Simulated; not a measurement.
The system is AgB2.

```xyz
3
Lattice="3.0000 0.0000 0.0000 -1.5000 2.5981 0.0000 0.0000 0.0000 3.2400" Properties=species:S:1:pos:R:3 pbc="T T T"
Ag    0.0000    0.0000    0.0000
B     1.5000    0.8660    1.6200
B     0.0000    1.7321    1.6200
```

| Property | Result |
| --- | --- |
| Program | unnamed code |
| Task | single point |
| Functional | PBE |
| Potentials or basis | built-in PAW |
| Cutoff | 420 eV (not typed: the program's choice for these potentials) |
| k mesh | 10 × 10 × 8 |
| Occupations | fermi-dirac, width 0.05 eV |
| Spin | no spin polarisation |

On this cell: pressure 54.1 GPa; largest force under 0.003 eV/Å; band gap on the k mesh none (metal or under the smearing width).

The same run follows on a disturbed copy (atoms moved at random, drawn with an rms of 0.05 Å):

```
CELL_PARAMETERS angstrom
3.00000 0.00000 0.00000
-1.50000 2.59808 0.00000
0.00000 0.00000 3.24000
ATOMIC_POSITIONS crystal
Ag 0.03604 0.03052 0.99187
B 0.65631 0.32991 0.49486
B 0.31545 0.66017 0.50955
```

What changes?

The energy (extrapolated to zero smearing) moves by +14.0 meV/atom; pressure 55.2 GPa; largest force 0.732 eV/Å; band gap on the k mesh none (metal or under the smearing width).

Forces in eV/Å, atoms in the order of the input:
```
Ag  -0.220 -0.226  0.630
B    0.215  0.120  0.094
B    0.005  0.106 -0.724
```

Stress tensor (GPa, compression positive):
```
43.77  1.36 -0.57
 1.36 42.83 -0.66
-0.57 -0.66 79.01
```

Caveats: the pressure on the cell as given is tens of GPa (some runs).

Run times: of two timed runs behind this (PBE single point; inputs of 3 atoms), the shorter took 1.8 s of wall time and the longer 4.6 s, on 2 threads of Intel Xeon at 2.6 GHz (Ice Lake). Launch command: `dft run input.yaml --threads 2 --pin off --max-ram 5120MiB --backend cpu --events-out ev --progress --plain --runs-dir out`. The hosts were shared with other jobs. The program was a development build.
